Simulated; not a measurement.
**CuAu: how the settings move a relaxation**

How sensitive is a relaxation of CuAu to its settings? A reference run comes first, then one run with altered input.

Computed with an electronic-structure code (reference: DFT, PBEsol, PAW with the program's default frozen-core files, scalar-relativistic; relaxation of cell and atoms, unless a step's input says otherwise).

## (1) The starting structure

It takes space group P4/mmm (No. 123, tetragonal). Conventional cell: a = 2.811 Å, b = 2.811 Å, c = 3.685 Å, α = 90.00°, β = 90.00°, γ = 90.00°. Cu (site symmetry 4/mmm) has 8 Au at 2.71 Å and 4 Cu at 2.81 Å as nearest neighbours. Au (site symmetry 4/mmm) is surrounded by 8 Cu at 2.71 Å and 4 Au at 2.81 Å.

Structure file:

```
CELL_PARAMETERS angstrom
2.81075 0.00000 0.00000
0.00000 2.81075 0.00000
0.00000 0.00000 3.68500
ATOMIC_POSITIONS crystal
Cu 0.50000 0.50000 0.50000
Au 0.00000 0.00000 0.00000
```

## (2) Reference

input.yaml

```yaml
crystal:
  lattice:
    - [2.8107494552, 0.0, 0.0]
    - [0.0, 2.8107494552, 0.0]
    - [0.0, 0.0, 3.685]
  atoms:
    - { symbol: Cu, position: [0.5, 0.5, 0.5] }
    - { symbol: Au, position: [0.0, 0.0, 0.0] }
kpoints:
  mp_grid: { grid: [16, 16, 14] }
scf:
  occupations: { method: fermi_dirac, width: 0.1 }
hamiltonian:
  xc: pbesol
  pseudopotentials: { kind: paw }
relax:
  f_tol: 0.002
  max_steps: 80
  cell: {}
output:
  forces: true
  stress: true
  write_density: true
  write_potential: true
  elf: true
  volumetric_format: npy
```

Command:

```
> dft run input.yaml --threads 1 --pin off --max-ram 2048MiB --backend cpu --events-out ev --progress --plain --runs-dir out
```

Excerpt of the output:

```text
[...]
Basis set: ecut = 420 eV, 553 PW (Γ), exchange–correlation on 40×40×50 points (8 copies of the dense FFT grid, shifted against one another)
[...]
k-points: 360 of 3584
[...]
SCF iter   1: F=—  HF=-19595.993597 eV  |F-HF|=—  |Δ(HF+E_count)|=         —  Δρ=1.72e-2  dr2=5.16e-2  ethr=1.77e-3  ⟨swp⟩=5.0  Hψ=31009  notcnv=0
preconditioner: auto → Kerker (q_TF=auto, 2.852 Å⁻¹)  [metal: Δε(μ)=0.017 eV  Ē_g=10.596 eV  σ=0.100 eV  W_gap=0.04  n_scr=14 (ndim 8)  ℏωp=32.3 eV  f_vac=0.000  D(μ)=0.58/eV (n_scr^D=2)]
SCF iter   2: F=—  HF=-19595.984709 eV  |F-HF|=—  |Δ(HF+E_count)|=   8.89e-3  Δρ=3.06e-3  dr2=2.24e-3  ethr=1.36e-4  ⟨swp⟩=2.0  Hψ=14411  notcnv=0  defer=9
[...]
relax step   1: F+E_penalty+E_count = -19595.98363228 eV  Δ(F+E_penalty+E_count) = +0.000e0 eV  max|allowed force component| = 7.889e-29 eV/Å  Δτ_max = 0.0000 Å  P = -3.725 GPa  Ω = 29.113 Å³  (7 SCF iters, dr2 threshold 1.00e-7 eV, accepted)
[...]
Basis set: ecut = 420 eV, 545 PW (Γ), exchange–correlation on 40×40×50 points (8 copies of the dense FFT grid, shifted against one another)
[...]
relax step   2: F+E_penalty+E_count = -19595.99122811 eV  Δ(F+E_penalty+E_count) = -7.596e-3 eV  max|allowed force component| = 5.818e-30 eV/Å  Δτ_max = 0.0000 Å  P = +1.593 GPa  Ω = 28.185 Å³  energy of the carried Pulay correction = +4.417e-4 eV  (7 SCF iter
[...]
relax step   3: F+E_penalty+E_count = -19595.99273153 eV  Δ(F+E_penalty+E_count) = -1.503e-3 eV  max|allowed force component| = 9.762e-30 eV/Å  Δτ_max = 0.0000 Å  P = -0.013 GPa  Ω = 28.442 Å³  energy of the carried Pulay correction = +3.178e-4 eV  (6 SCF iter
[...]
relax step   4: F+E_penalty+E_count = -19595.99313349 eV  Δ(F+E_penalty+E_count) = -4.020e-4 eV  max|allowed force component| = 1.272e-29 eV/Å  Δτ_max = 0.0000 Å  P = -0.134 GPa  Ω = 28.459 Å³  energy of the carried Pulay correction = +3.095e-4 eV  (6 SCF iter
[...]
Basis set: ecut = 420 eV, 543 PW (Γ), exchange–correlation on 40×40×50 points (8 copies of the dense FFT grid, shifted against one another)
[...]
relax step   5: F+E_penalty+E_count = -19595.99367371 eV  Δ(F+E_penalty+E_count) = -5.402e-4 eV  max|allowed force component| = 6.311e-30 eV/Å  Δτ_max = 0.0000 Å  P = -0.036 GPa  Ω = 28.434 Å³  energy of the carried Pulay correction = +3.208e-4 eV  (6 SCF iter
[...]
relax step   6: F+E_penalty+E_count = -19595.99368395 eV  Δ(F+E_penalty+E_count) = -1.024e-5 eV  max|allowed force component| = 3.944e-30 eV/Å  Δτ_max = 0.0000 Å  P = +0.001 GPa  Ω = 28.427 Å³  energy of the carried Pulay correction = +3.241e-4 eV  (6 SCF iter
Basis set: ecut = 420 eV, 543 PW (Γ), exchange–correlation on 40×40×48 points (8 copies of the dense FFT grid, shifted against one another)
[...]
SCF iter   6: F=-19595.993322 eV  HF=-19595.993322 eV  |F-HF|=1.46e-11  |Δ(HF+E_count)|=  7.28e-12  Δρ=1.88e-7  dr2=9.24e-12  ethr=1.00e-12  ⟨swp⟩=5.2  Hψ=36347  notcnv=0
[...]
relax step   7: F+E_penalty+E_count = -19595.99332188 eV  Δ(F+E_penalty+E_count) = +3.621e-4 eV  max|allowed force component| = 9.466e-30 eV/Å  Δτ_max = 0.0000 Å  P = +0.011 GPa  Ω = 28.427 Å³  stress off target by 1.10e-2 GPa  SCF on the basis re-selected at 
[...]
SCF converged after 6 iterations
Free energy (F): -19595.993322 eV
[...]
E sigma→0 (E₀):  -19595.984228 eV
[...]
Fermi energy:    19.394961 eV
[...]
  P = ⅓ Tr σ = 0.0105 GPa (0.105 kbar)
[...]
--- Relaxed structure (6 steps of the walk, 6 accepted, 1 SCFs on fresh bases) ---
[...]
```

Run time: 65 s. Hardware: 1 thread of Intel Xeon Platinum 8488C (Sapphire Rapids), shared host; peak memory 0.56 GiB.

## (3) Variant: hubbard.sites [{species: Cu, l: d, u_eff: 5.0}], hubbard.double_counting fll, xc_grid 1

input.yaml, as its differences from that of step 2:

```diff
@@ -15,2 +15,3 @@
   pseudopotentials: { kind: paw }
+  hubbard: { sites: [{ species: Cu, l: d, u_eff: 5.0 }], double_counting: fll }
 relax:
@@ -22,5 +23,3 @@
   stress: true
-  write_density: true
-  write_potential: true
-  elf: true
-  volumetric_format: npy
+basis:
+  xc_grid: 1
```

Command:

```
> dft run input.yaml --threads 1 --pin off --max-ram 2048MiB --backend cpu --events-out ev --progress --plain --runs-dir out
```

What it wrote:

```text
Cu: projections on atomic orbitals take those of the free atom [Ne] 3s2 3p6 3d10 4s1, of charge +0.00 (hamiltonian.pseudopotentials.projection_atoms); the dataset's partial waves leave at most 2.0e-6 of an orbital's norm unspanned inside its sphere
Au: projections on atomic orbitals take those of the free atom [Kr 4d10 4f14] 5s2 5p6 5d10 6s1, of charge +0.00 (hamiltonian.pseudopotentials.projection_atoms); the dataset's partial waves leave at most 9.9e-5 of an orbital's norm unspanned inside its sphere
Engine: dft
Pseudopotentials: kind: paw
Pseudopotential: Cu, paw, valence charge 19, recommended cutoff 420 eV (normal), Cu.paw
Pseudopotential: Au, paw, valence charge 19, recommended cutoff 420 eV (normal), Au.paw
Functional definition: PBEsol
  exchange = pbesol_x
  correlation = pbesol_c
Crystal: 2 atoms, lattice volume = 29.113 Å³
Basis set: ecut = 420 eV, 553 PW (Γ)
Bands: 23, of which v1, the nominal top of the filled ones, is band 19 counted from 1 (18 counted from 0)
Symmetry: 16 space group operations
Space group: P4/mmm (ITA 123), of the structure as read, at distance tolerance 3.1e-5 Å
k-points: 360 of 3584
Non-local potential: Cu, projectors of the file, l = 0: 3, l = 1: 2, l = 2: 3, l = 3: 1
Non-local potential: Au, projectors of the file, l = 0: 3, l = 1: 2, l = 2: 2, l = 3: 1
PAW form: soft (Blöchl's): semilocal exchange-correlation on the pseudo side does not see the compensation charge
PAW frozen core: Cu, regenerated for the run's functional, and the local potential with it (the file was generated under x = pbe(κ = 0.804, μ = 0.2195149727645171), c = pbe(β = 0.06672455060314922))
PAW frozen core: Au, regenerated for the run's functional, and the local potential with it (the file was generated under x = pbe(κ = 0.804, μ = 0.2195149727645171), c = pbe(β = 0.06672455060314922))
PAW one-centre angular grid: Cu, 590 points (default); XC on 64 Gauss nodes
PAW one-centre angular grid: Au, 590 points (default); XC on 64 Gauss nodes
Initial density: superposition of atomic densities (chi_scale 0.1, normalization cell, long waves kept (reshape's long-wave potential 0.00 eV rms))
Initial wavefunctions: pseudopotential atomic-orbital guess
Functional: x = pbesol(κ = 0.804, μ = 0.12345679012345678), c = pbesol(β = 0.046)
SCF iter   1: F=—  HF=-19599.046740 eV  |F-HF|=—  |Δ(HF+E_count)|=         —  Δρ=1.90e-1  dr2=1.58e1  ethr=3.10e-3  ⟨swp⟩=4.9  Hψ=30556  notcnv=0
preconditioner: auto → Kerker (q_TF=auto, 2.852 Å⁻¹)  [metal: Δε(μ)=0.011 eV  Ē_g=11.819 eV  σ=0.100 eV  W_gap=0.03  n_scr=14 (ndim 8)  ℏωp=32.3 eV  f_vac=0.000  D(μ)=0.51/eV (n_scr^D=2)]
SCF iter   2: F=—  HF=-19596.003053 eV  |F-HF|=—  |Δ(HF+E_count)|=    3.04e0  Δρ=6.70e-2  dr2=1.26e0  ethr=3.10e-3  ⟨swp⟩=3.0  Hψ=20392  notcnv=0  defer=10
SCF iter   3: F=—  HF=-19595.736174 eV  |F-HF|=—  |Δ(HF+E_count)|=   2.67e-1  Δρ=4.09e-2  dr2=6.29e-1  ethr=3.10e-3  ⟨swp⟩=2.0  Hψ=19397  notcnv=0  defer=13
SCF iter   4: F=—  HF=-19595.607348 eV  |F-HF|=—  |Δ(HF+E_count)|=   1.29e-1  Δρ=2.28e-2  dr2=1.03e-1  ethr=1.66e-3  ⟨swp⟩=2.2  Hψ=15022  notcnv=0  defer=12
SCF iter   5: F=—  HF=-19595.610768 eV  |F-HF|=—  |Δ(HF+E_count)|=   3.42e-3  Δρ=6.04e-3  dr2=8.77e-3  ethr=2.72e-4  ⟨swp⟩=2.0  Hψ=17251  notcnv=0  defer=14
SCF iter   6: F=—  HF=-19595.608598 eV  |F-HF|=—  |Δ(HF+E_count)|=   2.17e-3  Δρ=2.19e-3  dr2=1.87e-3  ethr=2.31e-5  ⟨swp⟩=2.1  Hψ=12081  notcnv=0  defer=14
SCF iter   7: F=—  HF=-19595.608360 eV  |F-HF|=—  |Δ(HF+E_count)|=   2.38e-4  Δρ=5.98e-4  dr2=1.28e-4  ethr=4.91e-6  ⟨swp⟩=1.5  Hψ=9297  notcnv=0  defer=14
SCF iter   8: F=—  HF=-19595.608310 eV  |F-HF|=—  |Δ(HF+E_count)|=   4.93e-5  Δρ=2.19e-4  dr2=1.36e-5  ethr=3.36e-7  ⟨swp⟩=2.0  Hψ=12230  notcnv=0  defer=14
SCF iter   9: F=—  HF=-19595.608310 eV  |F-HF|=—  |Δ(HF+E_count)|=   5.98e-7  Δρ=5.17e-5  dr2=9.68e-7  ethr=3.57e-8  ⟨swp⟩=1.9  Hψ=11053  notcnv=0  defer=14
SCF iter  10: F=-19595.608309 eV  HF=-19595.608309 eV  |F-HF|=1.17e-8  |Δ(HF+E_count)|=   2.76e-7  Δρ=1.53e-5  dr2=4.58e-8  ethr=2.63e-10  ⟨swp⟩=3.0  Hψ=34770  notcnv=0
SCF 1 converged in 10 iterations: F = -19595.608309 eV  dr2 = 4.58e-8
relax step   1: F+E_penalty+E_count = -19595.60830945 eV  Δ(F+E_penalty+E_count) = +0.000e0 eV  max|allowed force component| = 8.283e-29 eV/Å  Δτ_max = 0.0000 Å  P = -2.865 GPa  Ω = 29.113 Å³  (10 SCF iters, dr2 threshold 1.00e-7 eV, accepted)
Crystal: 2 atoms, lattice volume = 28.384 Å³
Basis set: ecut = 420 eV, 545 PW (Γ)
Initial density: handed on by an earlier stage of this run
Initial wavefunctions: those handed on with the density
iter 1 solved again at ethr=1.90e-5 eV; its pass at ethr=3.10e-3 eV (dr2=7.21e-3 eV) is discarded
SCF iter   1: F=—  HF=-19595.614950 eV  |F-HF|=—  |Δ(HF+E_count)|=         —  Δρ=3.91e-3  dr2=7.24e-3  ethr=1.90e-5  ⟨swp⟩=1.1  Hψ=40381  notcnv=0
preconditioner: auto → Kerker (q_TF=auto, 2.864 Å⁻¹)  [metal: Δε(μ)=0.033 eV  Ē_g=11.779 eV  σ=0.100 eV  W_gap=0.08  n_scr=14 (ndim 8)  ℏωp=32.7 eV  f_vac=0.000  D(μ)=0.47/eV (n_scr^D=2)]
SCF iter   2: F=—  HF=-19595.613468 eV  |F-HF|=—  |Δ(HF+E_count)|=   1.48e-3  Δρ=2.00e-3  dr2=1.49e-3  ethr=1.90e-5  ⟨swp⟩=1.1  Hψ=8345  notcnv=0
SCF iter   3: F=—  HF=-19595.613172 eV  |F-HF|=—  |Δ(HF+E_count)|=   2.96e-4  Δρ=1.40e-3  dr2=5.43e-4  ethr=3.91e-6  ⟨swp⟩=2.0  Hψ=11904  notcnv=0
SCF iter   4: F=—  HF=-19595.613035 eV  |F-HF|=—  |Δ(HF+E_count)|=   1.37e-4  Δρ=7.48e-4  dr2=1.09e-4  ethr=1.43e-6  ⟨swp⟩=2.0  Hψ=11958  notcnv=0
SCF iter   5: F=—  HF=-19595.613009 eV  |F-HF|=—  |Δ(HF+E_count)|=   2.57e-5  Δρ=1.70e-4  dr2=1.16e-5  ethr=2.86e-7  ⟨swp⟩=2.9  Hψ=15903  notcnv=0
SCF iter   6: F=—  HF=-19595.613005 eV  |F-HF|=—  |Δ(HF+E_count)|=   4.11e-6  Δρ=3.32e-5  dr2=6.63e-7  ethr=3.06e-8  ⟨swp⟩=2.4  Hψ=12143  notcnv=0
SCF iter   7: F=-19595.613005 eV  HF=-19595.613005 eV  |F-HF|=7.06e-9  |Δ(HF+E_count)|=   2.37e-7  Δρ=7.20e-6  dr2=1.80e-8  ethr=5.26e-10  ⟨swp⟩=4.0  Hψ=28535  notcnv=0
SCF 2 converged in 7 iterations: F = -19595.613005 eV  dr2 = 1.80e-8
relax step   2: F+E_penalty+E_count = -19595.61300514 eV  Δ(F+E_penalty+E_count) = -4.696e-3 eV  max|allowed force component| = 1.006e-29 eV/Å  Δτ_max = 0.0000 Å  P = +1.198 GPa  Ω = 28.384 Å³  energy of the carried Pulay correction = +3.736e-4 eV  (7 SCF iters, dr2 threshold 2.00e-7 eV, accepted)
Crystal: 2 atoms, lattice volume = 28.590 Å³
iter 1 solved again at ethr=1.15e-6 eV; its pass at ethr=3.10e-3 eV (dr2=4.37e-4 eV) is discarded
SCF iter   1: F=—  HF=-19595.613800 eV  |F-HF|=—  |Δ(HF+E_count)|=         —  Δρ=1.05e-3  dr2=5.33e-4  ethr=1.15e-6  ⟨swp⟩=2.1  Hψ=38553  notcnv=0
preconditioner: auto → Kerker (q_TF=auto, 2.861 Å⁻¹)  [metal: Δε(μ)=0.026 eV  Ē_g=11.732 eV  σ=0.100 eV  W_gap=0.07  n_scr=14 (ndim 8)  ℏωp=32.6 eV  f_vac=0.000  D(μ)=0.49/eV (n_scr^D=2)]
SCF iter   2: F=—  HF=-19595.613693 eV  |F-HF|=—  |Δ(HF+E_count)|=   1.06e-4  Δρ=5.44e-4  dr2=1.10e-4  ethr=1.15e-6  ⟨swp⟩=1.3  Hψ=8834  notcnv=0
SCF iter   3: F=—  HF=-19595.613668 eV  |F-HF|=—  |Δ(HF+E_count)|=   2.58e-5  Δρ=3.69e-4  dr2=3.78e-5  ethr=2.89e-7  ⟨swp⟩=2.0  Hψ=11841  notcnv=0
SCF iter   4: F=—  HF=-19595.613659 eV  |F-HF|=—  |Δ(HF+E_count)|=   8.84e-6  Δρ=2.09e-4  dr2=7.86e-6  ethr=9.94e-8  ⟨swp⟩=2.0  Hψ=12676  notcnv=0
SCF iter   5: F=—  HF=-19595.613657 eV  |F-HF|=—  |Δ(HF+E_count)|=   2.07e-6  Δρ=5.20e-5  dr2=8.66e-7  ethr=2.07e-8  ⟨swp⟩=2.7  Hψ=15088  notcnv=0
SCF iter   6: F=-19595.613656 eV  HF=-19595.613656 eV  |F-HF|=3.62e-8  |Δ(HF+E_count)|=   2.91e-7  Δρ=8.83e-6  dr2=5.22e-8  ethr=5.26e-10  ⟨swp⟩=4.0  Hψ=28658  notcnv=0
SCF 3 converged in 6 iterations: F = -19595.613656 eV  dr2 = 5.22e-8
relax step   3: F+E_penalty+E_count = -19595.61365641 eV  Δ(F+E_penalty+E_count) = -6.513e-4 eV  max|allowed force component| = 6.409e-30 eV/Å  Δτ_max = 0.0000 Å  P = -0.014 GPa  Ω = 28.590 Å³  energy of the carried Pulay correction = +2.670e-4 eV  (6 SCF iters, dr2 threshold 2.00e-7 eV, accepted)
Crystal: 2 atoms, lattice volume = 28.589 Å³
iter 1 solved again at ethr=2.44e-8 eV; its pass at ethr=3.10e-3 eV (dr2=9.26e-6 eV) is discarded
SCF iter   1: F=—  HF=-19595.613694 eV  |F-HF|=—  |Δ(HF+E_count)|=         —  Δρ=1.18e-4  dr2=2.52e-6  ethr=2.44e-8  ⟨swp⟩=3.0  Hψ=40277  notcnv=0
preconditioner: auto → Kerker (q_TF=auto, 2.861 Å⁻¹)  [metal: Δε(μ)=0.026 eV  Ē_g=11.725 eV  σ=0.100 eV  W_gap=0.07  n_scr=14 (ndim 8)  ℏωp=32.6 eV  f_vac=0.000  D(μ)=0.49/eV (n_scr^D=2)]
SCF iter   2: F=—  HF=-19595.613694 eV  |F-HF|=—  |Δ(HF+E_count)|=   4.83e-7  Δρ=6.32e-5  dr2=7.06e-7  ethr=6.64e-9  ⟨swp⟩=2.2  Hψ=11990  notcnv=0
SCF iter   3: F=—  HF=-19595.613694 eV  |F-HF|=—  |Δ(HF+E_count)|=   7.21e-8  Δρ=5.87e-5  dr2=6.57e-7  ethr=1.86e-9  ⟨swp⟩=2.0  Hψ=14620  notcnv=0
SCF iter   4: F=-19595.613694 eV  HF=-19595.613694 eV  |F-HF|=1.32e-8  |Δ(HF+E_count)|=   1.96e-7  Δρ=1.00e-5  dr2=2.54e-8  ethr=1.31e-10  ⟨swp⟩=3.0  Hψ=33626  notcnv=0
SCF 4 converged in 4 iterations: F = -19595.613694 eV  dr2 = 2.54e-8
relax step   4: F+E_penalty+E_count = -19595.61369367 eV  Δ(F+E_penalty+E_count) = -3.726e-5 eV  max|allowed force component| = 7.100e-30 eV/Å  Δτ_max = 0.0000 Å  P = -0.002 GPa  Ω = 28.589 Å³  energy of the carried Pulay correction = +2.675e-4 eV  (4 SCF iters, dr2 threshold 4.99e-8 eV, accepted)
Crystal: 2 atoms, lattice volume = 28.593 Å³
iter 1 solved again at ethr=1.89e-7 eV; its pass at ethr=3.10e-3 eV (dr2=7.17e-5 eV) is discarded
SCF iter   1: F=—  HF=-19595.613742 eV  |F-HF|=—  |Δ(HF+E_count)|=         —  Δρ=3.07e-4  dr2=1.84e-5  ethr=1.89e-7  ⟨swp⟩=3.0  Hψ=40427  notcnv=0
preconditioner: auto → Kerker (q_TF=auto, 2.861 Å⁻¹)  [metal: Δε(μ)=0.026 eV  Ē_g=11.725 eV  σ=0.100 eV  W_gap=0.06  n_scr=14 (ndim 8)  ℏωp=32.6 eV  f_vac=0.000  D(μ)=0.48/eV (n_scr^D=2)]
SCF iter   2: F=—  HF=-19595.613740 eV  |F-HF|=—  |Δ(HF+E_count)|=   2.22e-6  Δρ=1.70e-4  dr2=6.10e-6  ethr=4.83e-8  ⟨swp⟩=2.0  Hψ=11578  notcnv=0
SCF iter   3: F=—  HF=-19595.613740 eV  |F-HF|=—  |Δ(HF+E_count)|=   5.62e-7  Δρ=1.77e-4  dr2=6.10e-6  ethr=1.61e-8  ⟨swp⟩=2.0  Hψ=14666  notcnv=0
SCF iter   4: F=—  HF=-19595.613738 eV  |F-HF|=—  |Δ(HF+E_count)|=   1.90e-6  Δρ=2.96e-5  dr2=2.33e-7  ethr=1.60e-8  ⟨swp⟩=2.0  Hψ=11610  notcnv=0
SCF iter   5: F=-19595.613738 eV  HF=-19595.613738 eV  |F-HF|=2.23e-8  |Δ(HF+E_count)|=   5.03e-8  Δρ=1.05e-5  dr2=3.30e-8  ethr=8.91e-11  ⟨swp⟩=3.0  Hψ=32461  notcnv=0
SCF 5 converged in 5 iterations: F = -19595.613738 eV  dr2 = 3.30e-8
relax step   5: F+E_penalty+E_count = -19595.61373772 eV  Δ(F+E_penalty+E_count) = -4.406e-5 eV  max|allowed force component| = 5.916e-31 eV/Å  Δτ_max = 0.0000 Å  P = -0.001 GPa  Ω = 28.593 Å³  energy of the carried Pulay correction = +2.655e-4 eV  (5 SCF iters, dr2 threshold 3.38e-8 eV, accepted)
Initial wavefunctions: pseudopotential atomic-orbital guess (no wavefunctions were taken with the density)
iter 1 solved again at ethr=2.46e-9 eV; its pass at ethr=3.10e-3 eV (dr2=9.33e-7 eV) is discarded
SCF iter   1: F=—  HF=-19595.613455 eV  |F-HF|=—  |Δ(HF+E_count)|=         —  Δρ=5.10e-5  dr2=1.58e-7  ethr=2.46e-9  ⟨swp⟩=4.4  Hψ=60552  notcnv=0
preconditioner: auto → Kerker (q_TF=auto, 2.861 Å⁻¹)  [metal: Δε(μ)=0.024 eV  Ē_g=11.725 eV  σ=0.100 eV  W_gap=0.06  n_scr=14 (ndim 8)  ℏωp=32.6 eV  f_vac=0.000  D(μ)=0.48/eV (n_scr^D=2)]
SCF iter   2: F=—  HF=-19595.613455 eV  |F-HF|=—  |Δ(HF+E_count)|=   7.09e-8  Δρ=4.57e-5  dr2=3.34e-7  ethr=4.16e-10  ⟨swp⟩=2.0  Hψ=15071  notcnv=0
SCF iter   3: F=—  HF=-19595.613455 eV  |F-HF|=—  |Δ(HF+E_count)|=   1.72e-9  Δρ=2.00e-5  dr2=3.58e-8  ethr=4.16e-10  ⟨swp⟩=2.0  Hψ=15093  notcnv=0
SCF iter   4: F=—  HF=-19595.613455 eV  |F-HF|=—  |Δ(HF+E_count)|=   3.64e-8  Δρ=3.30e-6  dr2=2.93e-9  ethr=9.42e-11  ⟨swp⟩=2.0  Hψ=15087  notcnv=0
SCF iter   5: F=—  HF=-19595.613455 eV  |F-HF|=—  |Δ(HF+E_count)|=   3.22e-9  Δρ=2.70e-6  dr2=1.66e-9  ethr=7.71e-12  ⟨swp⟩=2.0  Hψ=13453  notcnv=0
SCF iter   6: F=—  HF=-19595.613455 eV  |F-HF|=—  |Δ(HF+E_count)|=  1.24e-10  Δρ=5.86e-7  dr2=1.78e-10  ethr=4.38e-12  ⟨swp⟩=2.3  Hψ=13116  notcnv=0
SCF iter   7: F=-19595.613455 eV  HF=-19595.613455 eV  |F-HF|=1.46e-11  |Δ(HF+E_count)|=    0.00e0  Δρ=2.30e-7  dr2=1.96e-11  ethr=1.00e-12  ⟨swp⟩=4.1  Hψ=38168  notcnv=0
SCF 6 converged in 7 iterations: F = -19595.613455 eV  dr2 = 1.96e-11
relax step   6: F+E_penalty+E_count = -19595.61345483 eV  Δ(F+E_penalty+E_count) = +2.829e-4 eV  max|allowed force component| = 6.409e-30 eV/Å  Δτ_max = 0.0000 Å  P = +0.007 GPa  Ω = 28.593 Å³  stress off target by 1.16e-2 GPa  SCF on the basis re-selected at this cell (its energy is not comparable with the rows above)  (7 SCF iters)
basis re-selected at this cell: Δ(F+E_penalty+E_count) = +2.829e-4 eV, ΔP = +0.009 GPa vs the last step (what re-selecting the basis moved, of the pressure what is left beyond the Pulay correction that the steps carried, after the strain that the cell walked since its last selection, with what the two solves' SCF thresholds leave and, on support functions, any second-order correction that the steps lacked; it is no measure of the basis error at this ecutwfc). This SCF's stress stands 1.16e-2 GPa from its target on what of the cell is left free (relax.cell.stress_tol is 5.00e-2 GPa) and its largest allowed force component is 6.41e-30 eV/Å (relax.f_tol is 2.00e-3 eV/Å): within both
SCF converged after 7 iterations
Free energy (F): -19595.613455 eV
Harris-Foulkes:  -19595.613455 eV  (|F-HF|=1.46e-11)
Internal energy: -19595.597724 eV  (E = F + TS)
E sigma→0 (E₀):  -19595.605589 eV
Entropy (-TS):   -0.015731 eV (-7.866 meV/atom)
Fermi energy:    19.052795 eV
--- Per-component energies (eV) ---
  E_band       = -563.279807
  E_kinetic    = 906.107359
  E_local      = -5853.497318  (includes V_loc(G=0)·N_el)
  E_nonlocal   = 478.611734
  E_hartree    = 2574.120339
  E_xc         = -315.309685
  E_vxc        = -389.618724  (∫ρ·V_xc dr)
  E_hubbard    = 0.295687  (on-site DFT+U / exact-exchange correction)
  E_vhub       = -24.108731  (the Hubbard potential's part of the band-sum identity)
  E_paw        = -11200.540846  (= ΣΔE_a)
  E_vpaw       = -829.016438  (= ΣTr[D̂ρ^β])
  E_aug_tail   = 0.001582  (compensation charges beyond the density's cutoff)
  E_ewald      = -6185.902256
  E_core_change = 0.515681  (= ΣΔE_core)
  E_smearing   = -0.015731  (= −TS)
  E_closure    = 0.000000  (closes the sum)
  Σ components = -19595.613455   (vs F -19595.613455, Δ=0.00e0)
--- Forces (eV/Å), atoms counted from 1 ---
  atom   1  Cu     0.00000000    -0.00000000     0.00000000
  atom   2  Au     0.00000000     0.00000000     0.00000000
  max |Σ_I F_I| component: 1.24e-29 eV/Å
--- Stress (GPa, compression-positive) ---
        0.005077      -0.000000      -0.000000
       -0.000000       0.005077      -0.000000
       -0.000000      -0.000000       0.011621
  P = ⅓ Tr σ = 0.0073 GPa (0.073 kbar)
Occupation matrices written to <dir>
--- Relaxed structure (5 steps of the walk, 5 accepted, 1 SCFs on fresh bases) ---
  F+E_penalty+E_count = -19595.61345483 eV   max|allowed force component| = 6.409e-30 eV/Å   (the final SCF, on the basis selected at the relaxed cell)
  cell:  # Å, volume = 28.5933 Å³
    - [2.7830240383857383, 9.678277185218792e-34, 2.243607332882086e-33]
    - [9.678277185218792e-34, 2.7830240383857383, 8.798433804744356e-34]
    - [2.941453233811169e-33, 1.153508311119674e-33, 3.6917279085790815]
  atoms:
    - { symbol: Cu, position: [0.5, 0.5, 0.49999999999999994] }
    - { symbol: Au, position: [-3.660207614507789e-35, 3.4260078585520806e-34, 7.102888727974074e-35] }
```

Run time: 86 s. Hardware: 1 thread of Intel Xeon Platinum 8488C (Sapphire Rapids), shared host; peak memory 0.65 GiB.

Changing the Hubbard U and numerical grids moves the energy by +189.9 meV/atom, and the final volume goes from 28.43 to 28.59 Å³. The U term adds an energy of its own, so the shift says nothing about which run is better.

## (4) Comparison

| run | ending | energy change | pressure (GPa) | gap (eV) | force (eV/Å) | cycles | time |
| --- | --- | --- | --- | --- | --- | --- | --- |
| reference | converged | 0 | 0.0 | 0.00 | 0.00 | 44 | 65 s |
| 1: hubbard.sites [{species: Cu, l: d, u_eff: 5.0}], hubbard.double_counting fll, xc_grid 1 | converged | +189.9 meV/atom (U changed: no physical gain or loss) | 0.0 | 0.00 | 0.00 | 39 | 86 s |

Times don't compare one to one where runs were asked for different outputs or read a saved state (see the inputs); cycles may leave out searches for a lower state.

**Reading.** Changing the Hubbard U and numerical grids moves the energy by +189.9 meV/atom, and the final volume goes from 28.43 to 28.59 Å³. The U term adds an energy of its own, so the shift says nothing about which run is better. A changed U is a change of model: its shifts are not errors of convergence.
